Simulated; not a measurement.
# GeNH (triplet): PBE, r2SCAN, PBE0, B3LYP, wB97M-V, B2PLYP, PBE-QIDH, RPA-PBE over a scan of the distance Ge1–N2, cc-pVDZ

Aim: run GeNH (triplet) with these functionals over a scan of the distance Ge1–N2, and hold them against the top wave-function level at the same points.

Program: an electronic-structure code, Gaussian basis. Level of theory: cc-pVDZ, all electrons in the functionals, frozen cores in the correlation of double hybrids and RPA. These are calculated values, not measurements.

Plan: PBE, r2SCAN, PBE0, B3LYP, wB97M-V, B2PLYP, PBE-QIDH, RPA-PBE, at 1.735 Å; 1.890 Å; 2.108 Å; 2.614 Å; 3.468 Å; 5.165 Å (not every functional at every point).

7 further runs of the same task are left out: 4 for a known fault of the program, 3 set aside as unsound or not needed. Runs told in other sessions of the task aren't counted.

### 1 The geometry

The geometry derives from a PBE0/def2-TZVP stationary point (not a proven minimum). One bond is set to the value named and the two fragments are kept rigid. No spin-orbit coupling is included. The filled d shell of Ge may be among the frozen orbitals whatever the setting's name suggests.

3 atoms, charge 0, spin multiplicity 3.

Atoms are counted from 1 here; the program's logs count them from 0.

Bond lengths: Ge1–N2 1.735 Å, N2–H3 1.024 Å. Angles: Ge1–N2–H3 119.0°.

No dispersion term is added; wB97M-V holds VV10 nonlocal correlation. B3LYP takes the VWN-RPA correlation.

The geometry shown and the zero of energy belong to the point 1.735 Å. The yardstick, RCCSDTQ, and other wave-function levels (R restricted, U unrestricted, valence and pair active spaces) come from earlier runs.

### 2 PBE, 1.735 Å

Input file in.yaml:

```yaml
crystal:
  periodic: [false, false, false]
  atoms:
    - {symbol: Ge, position_ang: [0.000000, 0.012273, 0.302822]}
    - {symbol: N, position_ang: [0.000000, -0.116878, -1.427364]}
    - {symbol: H, position_ang: [0.000000, 0.739708, -1.988575]}
basis:
  gaussian: {orbitals: cc-pVDZ}
magnetization: {spin_polarized: true, initial_magnetization: 2}
hamiltonian: {xc: {name: PBE}}
output: {orbitals: {seedname: orbitals}}
```

Command:

```
$ dft run in.yaml --threads 1 --pin off --events-out ev --progress --plain --max-ram 4096MiB --backend cpu
```

The log of the run, shortened:

```text
Functional definition: PBE
  name "PBE"
  cite "Perdew, Burke & Ernzerhof, Phys. Rev. Lett. 77, 3865 (1996) doi:10.1103/PhysRevLett.77.3865"
  parent pbe
[...]
509 factors; integrals over basis functions are off by at most 1.1e-3 eV
[...]
mean field -58009.78262628 eV, -2131.8201910728 hartree, gradient 6.8e-6 eV, S^2 2.002673; 13 other end points of the search recorded, 0 dependent functions left out
reference -58009.78265222 eV, -2131.8201920262 hartree; 21, 19 occupied and 25, 27 virtual orbitals, 509 factors
Total energy: -58009.78265222 eV, -2131.8201920262 hartree
```

Wall time 3.9 s (1 thread of AMD EPYC 7R13, shared host).

From the report: ⟨S²⟩ of the determinant 2.003 (pure triplet: 2.00).

### 3 PBE, 1.890 Å

Input file in.yaml:

```yaml
crystal:
  periodic: [false, false, false]
  atoms:
    - {symbol: Ge, position_ang: [0.000000, 0.014250, 0.329308]}
    - {symbol: N, position_ang: [0.000000, -0.126443, -1.555498]}
    - {symbol: H, position_ang: [0.000000, 0.730143, -2.116709]}
basis:
  gaussian: {orbitals: cc-pVDZ}
magnetization: {spin_polarized: true, initial_magnetization: 2}
hamiltonian: {xc: {name: PBE}}
output: {orbitals: {seedname: orbitals}}
```

Same command.

The log of the run, shortened:

```text
Functional definition: PBE
  name "PBE"
  cite "Perdew, Burke & Ernzerhof, Phys. Rev. Lett. 77, 3865 (1996) doi:10.1103/PhysRevLett.77.3865"
  parent pbe
[...]
509 factors; integrals over basis functions are off by at most 1.1e-3 eV
[...]
mean field -58009.88863616 eV, -2131.8240868641 hartree, gradient 5.3e-6 eV, S^2 2.003555; 16 other end points of the search recorded, 0 dependent functions left out
reference -58009.88866211 eV, -2131.8240878176 hartree; 21, 19 occupied and 25, 27 virtual orbitals, 509 factors
Total energy: -58009.88866211 eV, -2131.8240878176 hartree
```

Wall time 6.5 s (1 thread of AMD EPYC 7R13, shared host).

From the report: ⟨S²⟩ of the determinant 2.004 (pure triplet: 2.00).

From 1.735 Å: -10.2 kJ/mol.

### 4 PBE, 2.108 Å

Input file in.yaml:

```yaml
crystal:
  periodic: [false, false, false]
  atoms:
    - {symbol: Ge, position_ang: [0.000000, 0.017029, 0.366538]}
    - {symbol: N, position_ang: [0.000000, -0.139888, -1.735614]}
    - {symbol: H, position_ang: [0.000000, 0.716698, -2.296825]}
basis:
  gaussian: {orbitals: cc-pVDZ}
magnetization: {spin_polarized: true, initial_magnetization: 2}
hamiltonian: {xc: {name: PBE}}
output: {orbitals: {seedname: orbitals}}
```

The command is unchanged.

The log of the run, shortened:

```text
Functional definition: PBE
  name "PBE"
  cite "Perdew, Burke & Ernzerhof, Phys. Rev. Lett. 77, 3865 (1996) doi:10.1103/PhysRevLett.77.3865"
  parent pbe
[...]
509 factors; integrals over basis functions are off by at most 1.1e-3 eV
[...]
mean field -58009.65494458 eV, -2131.8154988571 hartree, gradient 1.5e-6 eV, S^2 2.005319; 16 other end points of the search recorded, 0 dependent functions left out
reference -58009.65497194 eV, -2131.8154998626 hartree; 21, 19 occupied and 25, 27 virtual orbitals, 509 factors
Total energy: -58009.65497194 eV, -2131.8154998626 hartree
```

It took 7 s on 1 thread of AMD EPYC 7R13, shared host.

From the report: ⟨S²⟩ of the determinant 2.005 (pure triplet: 2.00).

From 1.735 Å: +12.3 kJ/mol.

### 5 PBE, 2.614 Å

Input file in.yaml:

```yaml
crystal:
  periodic: [false, false, false]
  atoms:
    - {symbol: Ge, position_ang: [0.000000, -0.155807, 1.924902]}
    - {symbol: N, position_ang: [0.000000, -0.350390, -0.681846]}
    - {symbol: H, position_ang: [0.000000, 0.506196, -1.243057]}
basis:
  gaussian: {orbitals: cc-pVDZ}
magnetization: {spin_polarized: true, initial_magnetization: 2}
hamiltonian: {xc: {name: PBE}}
output: {orbitals: {seedname: orbitals}}
```

The command is unchanged.

The log of the run, shortened:

```text
Functional definition: PBE
  name "PBE"
  cite "Perdew, Burke & Ernzerhof, Phys. Rev. Lett. 77, 3865 (1996) doi:10.1103/PhysRevLett.77.3865"
  parent pbe
[...]
509 factors; integrals over basis functions are off by at most 1.1e-3 eV
[...]
mean field -58008.42540721 eV, -2131.7703141920 hartree, gradient 4.2e-6 eV, S^2 2.032906; 19 other end points of the search recorded, 0 dependent functions left out
reference -58008.42543457 eV, -2131.7703151974 hartree; 21, 19 occupied and 25, 27 virtual orbitals, 509 factors
Total energy: -58008.42543457 eV, -2131.7703151974 hartree
```

Wall time 9.5 s (1 thread of AMD EPYC 7R13, shared host).

From the report: ⟨S²⟩ of the determinant 2.033 (pure triplet: 2.00).

From 1.735 Å: +131.0 kJ/mol.

### 6 r2SCAN, 1.735 Å

Input file in.yaml:

```yaml
crystal:
  periodic: [false, false, false]
  atoms:
    - {symbol: Ge, position_ang: [0.000000, 0.012273, 0.302822]}
    - {symbol: N, position_ang: [0.000000, -0.116878, -1.427364]}
    - {symbol: H, position_ang: [0.000000, 0.739708, -1.988575]}
basis:
  gaussian: {orbitals: cc-pVDZ}
magnetization: {spin_polarized: true, initial_magnetization: 2}
hamiltonian: {xc: {name: r2SCAN}}
```

The command is unchanged.

The log of the run, shortened:

```text
Functional definition: r2SCAN
  name "r2SCAN"
  cite "Furness, Kaplan, Ning, Perdew & Sun, J. Phys. Chem. Lett. 11, 8208 (2020) doi:10.1021/acs.jpclett.0c02405"
  cite "Furness, Kaplan, Ning, Perdew & Sun, J. Phys. Chem. Lett. 11, 9248 (2020) doi:10.1021/acs.jpclett.0c03077"
  parent r2scan
[...]
509 factors; integrals over basis functions are off by at most 1.1e-3 eV
[...]
mean field -58018.93157975 eV, -2132.1564089115 hartree, gradient 5.0e-6 eV, S^2 2.007086; 13 other end points of the search recorded, 0 dependent functions left out
reference -58018.93158833 eV, -2132.1564092269 hartree; 21, 19 occupied and 25, 27 virtual orbitals, 509 factors
Total energy: -58018.93158833 eV, -2132.1564092269 hartree
```

It took 10 s on 1 thread of AMD EPYC 7R13, shared host.

From the report: ⟨S²⟩ of the determinant 2.007 (pure triplet: 2.00).

### 7 r2SCAN, 1.890 Å

Input file in.yaml:

```yaml
crystal:
  periodic: [false, false, false]
  atoms:
    - {symbol: Ge, position_ang: [0.000000, 0.014250, 0.329308]}
    - {symbol: N, position_ang: [0.000000, -0.126443, -1.555498]}
    - {symbol: H, position_ang: [0.000000, 0.730143, -2.116709]}
basis:
  gaussian: {orbitals: cc-pVDZ}
magnetization: {spin_polarized: true, initial_magnetization: 2}
hamiltonian: {xc: {name: r2SCAN}}
```

The command is unchanged.

The log of the run, shortened:

```text
Functional definition: r2SCAN
  name "r2SCAN"
  cite "Furness, Kaplan, Ning, Perdew & Sun, J. Phys. Chem. Lett. 11, 8208 (2020) doi:10.1021/acs.jpclett.0c02405"
  cite "Furness, Kaplan, Ning, Perdew & Sun, J. Phys. Chem. Lett. 11, 9248 (2020) doi:10.1021/acs.jpclett.0c03077"
  parent r2scan
[...]
509 factors; integrals over basis functions are off by at most 1.1e-3 eV
[...]
mean field -58019.05027783 eV, -2132.1607709856 hartree, gradient 7.7e-6 eV, S^2 2.015043; 16 other end points of the search recorded, 0 dependent functions left out
reference -58019.05028644 eV, -2132.1607713018 hartree; 21, 19 occupied and 25, 27 virtual orbitals, 509 factors
Total energy: -58019.05028644 eV, -2132.1607713018 hartree
```

Run time: 16 s. Hardware: 1 thread of AMD EPYC 7R13, shared host.

From the report: ⟨S²⟩ of the determinant 2.015 (pure triplet: 2.00).

From 1.735 Å: -11.5 kJ/mol.

### 8 r2SCAN, 2.108 Å

Input file in.yaml:

```yaml
crystal:
  periodic: [false, false, false]
  atoms:
    - {symbol: Ge, position_ang: [0.000000, 0.017029, 0.366538]}
    - {symbol: N, position_ang: [0.000000, -0.139888, -1.735614]}
    - {symbol: H, position_ang: [0.000000, 0.716698, -2.296825]}
basis:
  gaussian: {orbitals: cc-pVDZ}
magnetization: {spin_polarized: true, initial_magnetization: 2}
hamiltonian: {xc: {name: r2SCAN}}
```

Launched as before.

The log of the run, shortened:

```text
Functional definition: r2SCAN
  name "r2SCAN"
  cite "Furness, Kaplan, Ning, Perdew & Sun, J. Phys. Chem. Lett. 11, 8208 (2020) doi:10.1021/acs.jpclett.0c02405"
  cite "Furness, Kaplan, Ning, Perdew & Sun, J. Phys. Chem. Lett. 11, 9248 (2020) doi:10.1021/acs.jpclett.0c03077"
  parent r2scan
[...]
509 factors; integrals over basis functions are off by at most 1.1e-3 eV
[...]
mean field -58018.79635325 eV, -2132.1514394294 hartree, gradient 1.2e-6 eV, S^2 2.015550; 18 other end points of the search recorded, 0 dependent functions left out
reference -58018.79636205 eV, -2132.1514397526 hartree; 21, 19 occupied and 25, 27 virtual orbitals, 509 factors
Total energy: -58018.79636205 eV, -2132.1514397526 hartree
```

Run time: 19 s. Hardware: 1 thread of AMD EPYC 7R13, shared host.

From the report: ⟨S²⟩ of the determinant 2.016 (pure triplet: 2.00).

From 1.735 Å: +13.0 kJ/mol.

### 9 PBE0, 1.735 Å

Input file in.yaml:

```yaml
crystal:
  periodic: [false, false, false]
  atoms:
    - {symbol: Ge, position_ang: [0.000000, 0.012273, 0.302822]}
    - {symbol: N, position_ang: [0.000000, -0.116878, -1.427364]}
    - {symbol: H, position_ang: [0.000000, 0.739708, -1.988575]}
basis:
  gaussian: {orbitals: cc-pVDZ}
magnetization: {spin_polarized: true, initial_magnetization: 2}
hamiltonian: {xc: {name: PBE0}}
output: {orbitals: {seedname: orbitals}}
```

The command is unchanged.

The log of the run, shortened:

```text
Functional definition: PBE0
  name "PBE0"
  cite "Adamo & Barone, J. Chem. Phys. 110, 6158 (1999) doi:10.1063/1.478522"
  cite "Perdew, Burke & Ernzerhof, Phys. Rev. Lett. 77, 3865 (1996) doi:10.1103/PhysRevLett.77.3865"
  parent pbe
[...]
509 factors; integrals over basis functions are off by at most 1.1e-3 eV
[...]
mean field -58011.14538842 eV, -2131.8702716578 hartree, gradient 4.5e-6 eV, S^2 2.005182; 2 other end points of the search recorded, 0 dependent functions left out
reference -58011.14540784 eV, -2131.8702723716 hartree; 21, 19 occupied and 25, 27 virtual orbitals, 509 factors
Total energy: -58011.14540784 eV, -2131.8702723716 hartree
```

Wall time 2.6 s (1 thread of AMD EPYC 7R13, shared host).

From the report: ⟨S²⟩ of the determinant 2.005 (pure triplet: 2.00).

### 10 PBE0, 1.890 Å

Input file in.yaml:

```yaml
crystal:
  periodic: [false, false, false]
  atoms:
    - {symbol: Ge, position_ang: [0.000000, 0.014250, 0.329308]}
    - {symbol: N, position_ang: [0.000000, -0.126443, -1.555498]}
    - {symbol: H, position_ang: [0.000000, 0.730143, -2.116709]}
basis:
  gaussian: {orbitals: cc-pVDZ}
magnetization: {spin_polarized: true, initial_magnetization: 2}
hamiltonian: {xc: {name: PBE0}}
output: {orbitals: {seedname: orbitals}}
```

The command is unchanged.

The log of the run, shortened:

```text
Functional definition: PBE0
  name "PBE0"
  cite "Adamo & Barone, J. Chem. Phys. 110, 6158 (1999) doi:10.1063/1.478522"
  cite "Perdew, Burke & Ernzerhof, Phys. Rev. Lett. 77, 3865 (1996) doi:10.1103/PhysRevLett.77.3865"
  parent pbe
[...]
509 factors; integrals over basis functions are off by at most 1.1e-3 eV
[...]
mean field -58011.30882883 eV, -2131.8762779821 hartree, gradient 3.4e-6 eV, S^2 2.009487; 6 other end points of the search recorded, 0 dependent functions left out
reference -58011.30884870 eV, -2131.8762787123 hartree; 21, 19 occupied and 25, 27 virtual orbitals, 509 factors
Total energy: -58011.30884870 eV, -2131.8762787123 hartree
```

Wall time 5.5 s (1 thread of AMD EPYC 7R13, shared host).

From the report: ⟨S²⟩ of the determinant 2.009 (pure triplet: 2.00).

From 1.735 Å: -15.8 kJ/mol.

Orbitals, density, ELF and potential are computed afterwards from the orbital file.

Frontier orbitals at PBE0/cc-pVDZ (alpha spin), with the share of their density that lies nearest to each atom:

```csv
orbital,energy (eV),lies on
HOMO-1,-7.94,N2 63 %; Ge1 31 %; H3 6 %
HOMO,-4.64,Ge1 87 %; N2 10 %
LUMO,-2.31,Ge1 84 %; N2 14 %
```

ELF in a plane through or near 3 of the atoms.

Ten even steps from '0' (0.00) to '9' (0.99):
```
0000000000000000000000000000
0000000000000000000000000000
0000000000000000002332100000
0000000000233200003566431000
0000000014677731014788864200
0000000025889852136899986310
0000000025899974235789987420
0000000025787685223468998520
0000000136771486212226898520
0000001468882385246523787520
0000004899998763266643687410
0000005899997543145524786310
0000004899986334322236775200
0000001588862125555568874200
0000000134310025788889863100
0000000000000026899998752000
0000000000000036788886420000
0000000000000025677654210000
0000000000000002344321000000
0000000000000000011000000000
```
The map spans 8.1 Å across and 6.0 Å up, centred on the molecule. Atoms in the plane (x, y in Å): Ge1 (1.5, -0.1), N2 (-0.4, 0.4), H3 (-1.1, -0.3).

log10 of the density (e/Å³) in the same plane.

Values, 10 rows by 14 columns:
```
-4.0 -4.0 -4.0 -4.0 -4.0 -4.0 -3.9 -3.5 -3.2 -3.1 -3.1 -3.2 -3.4 -3.7
-4.0 -4.0 -4.0 -4.0 -3.5 -2.8 -2.4 -2.5 -2.5 -2.4 -2.3 -2.6 -2.9 -3.5
-4.0 -4.0 -4.0 -3.3 -2.1 -1.4 -1.0 -1.3 -1.5 -1.5 -1.5 -1.8 -2.2 -2.8
-4.0 -4.0 -3.8 -2.5 -1.5 -0.6  0.0 -0.3 -0.8 -0.7 -0.8 -1.2 -1.8 -2.4
-4.0 -4.0 -3.3 -2.2 -1.0  0.0  0.9  0.2 -0.2  0.4 -0.2 -0.7 -1.5 -2.2
-4.0 -4.0 -3.1 -1.9 -0.8  0.2  0.2 -0.1  0.3  2.4  0.8 -0.6 -1.4 -2.2
-4.0 -4.0 -3.3 -2.2 -1.2 -0.6 -0.7 -0.8 -0.3  0.3 -0.2 -0.8 -1.6 -2.4
-4.0 -4.0 -3.7 -2.9 -2.1 -1.7 -1.7 -1.4 -0.9 -0.7 -0.8 -1.3 -2.0 -2.7
-4.0 -4.0 -4.0 -4.0 -3.5 -3.2 -2.7 -2.1 -1.7 -1.6 -1.7 -2.1 -2.6 -3.2
-4.0 -4.0 -4.0 -4.0 -4.0 -3.9 -3.3 -2.7 -2.4 -2.3 -2.4 -2.7 -3.2 -3.7
```
The map spans 8.1 Å across and 6.0 Å up, centred on the molecule. Atoms in the plane (x, y in Å): Ge1 (1.5, -0.1), N2 (-0.4, 0.4), H3 (-1.1, -0.3).

On the surface of density 0.002 e/bohr³ the electrostatic potential runs from -1.34 V near N2 to 1.81 V near Ge1.

The spin density lies nearest to Ge1 49 %; N2 47 %.

### 11 PBE0, 2.108 Å

Input file in.yaml:

```yaml
crystal:
  periodic: [false, false, false]
  atoms:
    - {symbol: Ge, position_ang: [0.000000, 0.017029, 0.366538]}
    - {symbol: N, position_ang: [0.000000, -0.139888, -1.735614]}
    - {symbol: H, position_ang: [0.000000, 0.716698, -2.296825]}
basis:
  gaussian: {orbitals: cc-pVDZ}
magnetization: {spin_polarized: true, initial_magnetization: 2}
hamiltonian: {xc: {name: PBE0}}
output: {orbitals: {seedname: orbitals}}
```

The command is unchanged.

The log of the run, shortened:

```text
Functional definition: PBE0
  name "PBE0"
  cite "Adamo & Barone, J. Chem. Phys. 110, 6158 (1999) doi:10.1063/1.478522"
  cite "Perdew, Burke & Ernzerhof, Phys. Rev. Lett. 77, 3865 (1996) doi:10.1103/PhysRevLett.77.3865"
  parent pbe
[...]
509 factors; integrals over basis functions are off by at most 1.1e-3 eV
[...]
mean field -58011.04985425 eV, -2131.8667608416 hartree, gradient 4.0e-6 eV, S^2 2.008934; 6 other end points of the search recorded, 0 dependent functions left out
reference -58011.04987480 eV, -2131.8667615970 hartree; 21, 19 occupied and 25, 27 virtual orbitals, 509 factors
Total energy: -58011.04987480 eV, -2131.8667615970 hartree
```

Wall time 6 s (1 thread of AMD EPYC 7R13, shared host).

From the report: ⟨S²⟩ of the determinant 2.009 (pure triplet: 2.00).

From 1.735 Å: +9.2 kJ/mol.

### 12 PBE0, 2.614 Å

Input file in.yaml:

```yaml
crystal:
  periodic: [false, false, false]
  atoms:
    - {symbol: Ge, position_ang: [0.000000, -0.155807, 1.924902]}
    - {symbol: N, position_ang: [0.000000, -0.350390, -0.681846]}
    - {symbol: H, position_ang: [0.000000, 0.506196, -1.243057]}
basis:
  gaussian: {orbitals: cc-pVDZ}
magnetization: {spin_polarized: true, initial_magnetization: 2}
hamiltonian: {xc: {name: PBE0}}
output: {orbitals: {seedname: orbitals}}
```

Launched as before.

The log of the run, shortened:

```text
Functional definition: PBE0
  name "PBE0"
  cite "Adamo & Barone, J. Chem. Phys. 110, 6158 (1999) doi:10.1063/1.478522"
  cite "Perdew, Burke & Ernzerhof, Phys. Rev. Lett. 77, 3865 (1996) doi:10.1103/PhysRevLett.77.3865"
  parent pbe
[...]
509 factors; integrals over basis functions are off by at most 1.1e-3 eV
[...]
mean field -58009.71345563 eV, -2131.8176490982 hartree, gradient 5.0e-6 eV, S^2 2.250689; 6 other end points of the search recorded, 0 dependent functions left out
reference -58009.71347625 eV, -2131.8176498562 hartree; 21, 19 occupied and 25, 27 virtual orbitals, 509 factors
Total energy: -58009.71347625 eV, -2131.8176498562 hartree
```

It took 4.8 s on 1 thread of AMD EPYC 7R13, shared host.

From the report: ⟨S²⟩ of the determinant 2.251 (pure triplet: 2.00).

From 1.735 Å: +138.2 kJ/mol.

### 13 B3LYP, 1.735 Å

Input file in.yaml:

```yaml
crystal:
  periodic: [false, false, false]
  atoms:
    - {symbol: Ge, position_ang: [0.000000, 0.012273, 0.302822]}
    - {symbol: N, position_ang: [0.000000, -0.116878, -1.427364]}
    - {symbol: H, position_ang: [0.000000, 0.739708, -1.988575]}
basis:
  gaussian: {orbitals: cc-pVDZ}
magnetization: {spin_polarized: true, initial_magnetization: 2}
hamiltonian: {xc: {name: B3LYP}}
```

Same command.

The log of the run, shortened:

```text
Functional definition: B3LYP
  name "B3LYP"
  cite "Stephens, Devlin, Chabalowski & Frisch, J. Phys. Chem. 98, 11623 (1994) doi:10.1021/j100096a001"
  cite "Becke, Phys. Rev. A 38, 3098 (1988) doi:10.1103/PhysRevA.38.3098"
  cite "Lee, Yang & Parr, Phys. Rev. B 37, 785 (1988) doi:10.1103/PhysRevB.37.785"
  cite "Vosko, Wilk & Nusair, Can. J. Phys. 58, 1200 (1980) doi:10.1139/p80-159"
[...]
509 factors; integrals over basis functions are off by at most 1.1e-3 eV
[...]
mean field -58021.30554656 eV, -2132.2436505825 hartree, gradient 9.6e-6 eV, S^2 2.004593; 2 other end points of the search recorded, 0 dependent functions left out
reference -58021.30571652 eV, -2132.2436568286 hartree; 21, 19 occupied and 25, 27 virtual orbitals, 509 factors
Total energy: -58021.30571652 eV, -2132.2436568286 hartree
```

Wall time 2.8 s (1 thread of AMD EPYC 7R13, shared host).

From the report: ⟨S²⟩ of the determinant 2.005 (pure triplet: 2.00).

### 14 B3LYP, 1.890 Å

Input file in.yaml:

```yaml
crystal:
  periodic: [false, false, false]
  atoms:
    - {symbol: Ge, position_ang: [0.000000, 0.014250, 0.329308]}
    - {symbol: N, position_ang: [0.000000, -0.126443, -1.555498]}
    - {symbol: H, position_ang: [0.000000, 0.730143, -2.116709]}
basis:
  gaussian: {orbitals: cc-pVDZ}
magnetization: {spin_polarized: true, initial_magnetization: 2}
hamiltonian: {xc: {name: B3LYP}}
```

Same command.

The log of the run, shortened:

```text
Functional definition: B3LYP
  name "B3LYP"
  cite "Stephens, Devlin, Chabalowski & Frisch, J. Phys. Chem. 98, 11623 (1994) doi:10.1021/j100096a001"
  cite "Becke, Phys. Rev. A 38, 3098 (1988) doi:10.1103/PhysRevA.38.3098"
  cite "Lee, Yang & Parr, Phys. Rev. B 37, 785 (1988) doi:10.1103/PhysRevB.37.785"
  cite "Vosko, Wilk & Nusair, Can. J. Phys. 58, 1200 (1980) doi:10.1139/p80-159"
[...]
509 factors; integrals over basis functions are off by at most 1.1e-3 eV
[...]
mean field -58021.48818890 eV, -2132.2503625648 hartree, gradient 1.8e-6 eV, S^2 2.008133; 7 other end points of the search recorded, 0 dependent functions left out
reference -58021.48836232 eV, -2132.2503689381 hartree; 21, 19 occupied and 25, 27 virtual orbitals, 509 factors
Total energy: -58021.48836232 eV, -2132.2503689381 hartree
```

Run time: 5 s. Hardware: 1 thread of AMD EPYC 7R13, shared host.

From the report: ⟨S²⟩ of the determinant 2.008 (pure triplet: 2.00).

From 1.735 Å: -17.6 kJ/mol.

### 15 B3LYP, 2.108 Å

Input file in.yaml:

```yaml
crystal:
  periodic: [false, false, false]
  atoms:
    - {symbol: Ge, position_ang: [0.000000, 0.017029, 0.366538]}
    - {symbol: N, position_ang: [0.000000, -0.139888, -1.735614]}
    - {symbol: H, position_ang: [0.000000, 0.716698, -2.296825]}
basis:
  gaussian: {orbitals: cc-pVDZ}
magnetization: {spin_polarized: true, initial_magnetization: 2}
hamiltonian: {xc: {name: B3LYP}}
```

The command is unchanged.

The log of the run, shortened:

```text
Functional definition: B3LYP
  name "B3LYP"
  cite "Stephens, Devlin, Chabalowski & Frisch, J. Phys. Chem. 98, 11623 (1994) doi:10.1021/j100096a001"
  cite "Becke, Phys. Rev. A 38, 3098 (1988) doi:10.1103/PhysRevA.38.3098"
  cite "Lee, Yang & Parr, Phys. Rev. B 37, 785 (1988) doi:10.1103/PhysRevB.37.785"
  cite "Vosko, Wilk & Nusair, Can. J. Phys. 58, 1200 (1980) doi:10.1139/p80-159"
[...]
509 factors; integrals over basis functions are off by at most 1.1e-3 eV
[...]
mean field -58021.27765001 eV, -2132.2426254032 hartree, gradient 5.5e-6 eV, S^2 2.008009; 7 other end points of the search recorded, 0 dependent functions left out
reference -58021.27782939 eV, -2132.2426319956 hartree; 21, 19 occupied and 25, 27 virtual orbitals, 509 factors
Total energy: -58021.27782939 eV, -2132.2426319956 hartree
```

Wall time 6 s (1 thread of AMD EPYC 7R13, shared host).

From the report: ⟨S²⟩ of the determinant 2.008 (pure triplet: 2.00).

From 1.735 Å: +2.7 kJ/mol.

[end of part 1 of 2]
